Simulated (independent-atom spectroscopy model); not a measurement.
# Characterising La2Ru2I on paper

Ahead of a measurement on La2Ru2I, estimate its fluorescence spectrum and its X-ray refractive index.

Method: independent atoms, textbook formulas over atomic cross sections; no chemical shifts or fine structure; level and line energies, yields and scattering factors come from tables; computed with independent-atom spectroscopy model, version 2.

## (1) What is given

* formula: La2Ru2I
* density: 6.928 g/cm³ (from a DFT-relaxed cell)
* molar mass: 606.86 g/mol
* atoms per volume: 34.4 per nm³

| element | atoms (%) | mass (%) |
| --- | --- | --- |
| La | 40.0 | 45.8 |
| Ru | 40.0 | 33.3 |
| I | 20.0 | 20.9 |

## (2) XRF spectrum

Model: primary fluorescence of a thick sample under monochromatic X-rays (Sherman equation, cascade cross sections of xraylib); no secondary enhancement or detector response; lines over 1 keV and 0.3 percent, close pairs merged; depth is the 1/e depth of the way in and out.

Input values:

```json
{
  "elements": ["La", "Ru", "I"],
  "counts": [2, 2, 1],
  "density": 6.928,
  "photon_energy": 17.479,
  "incidence_angle": 30,
  "take_off_angle": 60
}
```

Units: density in g/cm³, photon_energy in keV, incidence_angle in degrees, take_off_angle in degrees.

Values from the result record (blanks as "-"):

```text
{
  "status": "converged",
  "line_element": ["Ru", "Ru", "Ru", "Ru", "Ru", "I", "I", "I", "La", "I", "I", "I", "La", "La", "I", "La", "La", "I", "La", "La", "La", "La", "La"],
  "line_name": ["La1+2", "Lb1", "Lb3+4", "Lb2+15", "Lg2+3", "Ll", "Ln", "La1+2", "Ll", "Lb1", "Lb3+4", "Lb2+15", "Ln", "La1+2", "Lg1", "Lb1", "Lb4", "Lg2+3", "Lb3", "Lb6", "Lb2+15", "Lg1", "Lg2+3"],
  "line_energy [keV]": [2.5581, 2.6833, 2.7552, 2.8359, 3.1809, 3.485, 3.78, 3.9365, 4.1214, 4.2208, 4.2918, 4.5075, 4.5293, 4.6493, 4.8025, 5.0421, 5.0619, 5.0654, 5.1429, 5.2123, 5.3838, 5.7917, 6.0693],
  "line_intensity [% of strongest]": [10.528, 4.0439, 2.4453, 0.73447, 0.34247, 0.66526, 0.34692, 23.26, 3.5406, 15.852, 11.162, 4.4458, 1.8285, 100.0, 2.5232, 64.086, 14.202, 2.6554, 22.591, 0.99822, 19.799, 10.274, 7.7607],
  "line_depth [um]": [1.1207, 1.2503, 1.3278, 1.4175, 1.1103, 1.2838, 1.5501, 1.7013, 1.8916, 1.9987, 2.0769, 2.3224, 2.3479, 2.0764, 2.2269, 2.2723, 2.2929, 2.2965, 2.3777, 2.3399, 2.5158, 2.1814, 2.1148]
}
```

Spectrum (XRF); heights are relative areas.

```
 Ru Lα1+2 2.558      10.5 ###
   Ru Lβ1 2.683      4.04 #
 Ru Lβ3+4 2.755      2.45 #
Ru Lβ2+15 2.836     0.734 
 Ru Lγ2+3 3.181     0.342 
     I Lℓ 3.485     0.665 
     I Lη 3.780     0.347 
  I Lα1+2 3.936      23.3 #######
    La Lℓ 4.121      3.54 #
    I Lβ1 4.221      15.9 #####
  I Lβ3+4 4.292      11.2 ####
 I Lβ2+15 4.508      4.45 #
    La Lη 4.529      1.83 #
 La Lα1+2 4.649       100 ################################
    I Lγ1 4.803      2.52 #
   La Lβ1 5.042      64.1 #####################
   La Lβ4 5.062      14.2 #####
  I Lγ2+3 5.065      2.66 #
   La Lβ3 5.143      22.6 #######
   La Lβ6 5.212     0.998 
La Lβ2+15 5.384      19.8 ######
   La Lγ1 5.792      10.3 ###
 La Lγ2+3 6.069      7.76 ##
```
(% of the strongest)

## (3) δ and β against photon energy

Model: refractive index n = 1 - delta + i beta from Henke atomic scattering factors, independent atoms (rough under about 100 eV); 1/e length of the intensity, critical angle sqrt(2 delta) where beta is under 0.3 delta.

Input values:

```json
{
  "elements": ["La", "Ru", "I"],
  "counts": [2, 2, 1],
  "density": 6.928,
  "photon_energy": [91.84, 374.0, 392.4, 524.9, 1020.0, 2460.0, 5710.0, 8047.8, 12398.4]
}
```

Units: density in g/cm³, photon_energy in eV.

Values from the result record (blanks as "-"):

```text
{
  "status": "converged",
  "delta": [0.026054, 0.0029206, 0.0028035, 0.0019879, 0.0007812, 0.00017379, 3.3235e-05, 1.8464e-05, 7.8446e-06],
  "beta": [0.022842, 0.0023659, 0.002152, 0.0012252, 0.00049579, 3.3371e-05, 6.57e-06, 2.4148e-06, 4.9011e-07],
  "attenuation_length [um]": [0.047031, 0.1115, 0.11684, 0.15342, 0.1951, 1.2019, 2.63, 5.0769, 16.237],
  "critical_angle [deg]": ["-", "-", "-", "-", "-", 1.0682, 0.46713, 0.34818, 0.22695],
  "electron_density [1/A^3]": 1.753
}
```

The same by photon energy:

| energy (eV) | λ (nm) | δ | β | β/δ | 1/e length (μm) |
| --- | --- | --- | --- | --- | --- |
| 91.840 | 13.50 | 0.0261 | 0.0228 | 0.88 | 0.0470 |
| 374.00 | 3.315 | 0.00292 | 0.00237 | 0.81 | 0.112 |
| 392.40 | 3.160 | 0.00280 | 0.00215 | 0.77 | 0.117 |
| 524.90 | 2.362 | 0.00199 | 0.00123 | 0.62 | 0.153 |
| 1020.0 | 1.216 | 7.81e-04 | 4.96e-04 | 0.63 | 0.195 |
| 2460.0 | 0.5040 | 1.74e-04 | 3.34e-05 | 0.19 | 1.20 |
| 5710.0 | 0.2171 | 3.32e-05 | 6.57e-06 | 0.20 | 2.63 |
| 8047.8 | 0.1541 | 1.85e-05 | 2.41e-06 | 0.13 | 5.08 |
| 12398 | 0.1000 | 7.84e-06 | 4.90e-07 | 0.062 | 16.2 |

## (4) Outcome

| quantity | value |
| --- | --- |
| strongest fluorescence line | La Lα1+2, 4.649 keV |
| depth of that line | 2.08 μm |
| δ, β at 12398 eV | 7.84e-06, 4.90e-07 |
| 1/e length at 12398 eV | 16.2 μm |
| critical angle there | 0.227° |

**Reading.** The strongest feature of the fluorescence is La Lα1+2 at 4.649 keV. With 40 % of the atoms, La carries 76 % of the listed signal. La Lℓ and I Lβ1 lie only 99 eV apart and may overlap, as may others. The 1/e length at 12398 eV is 350 times that at 91.84 eV. Independent atoms give no chemical shifts, near-edge structure or detector effects.
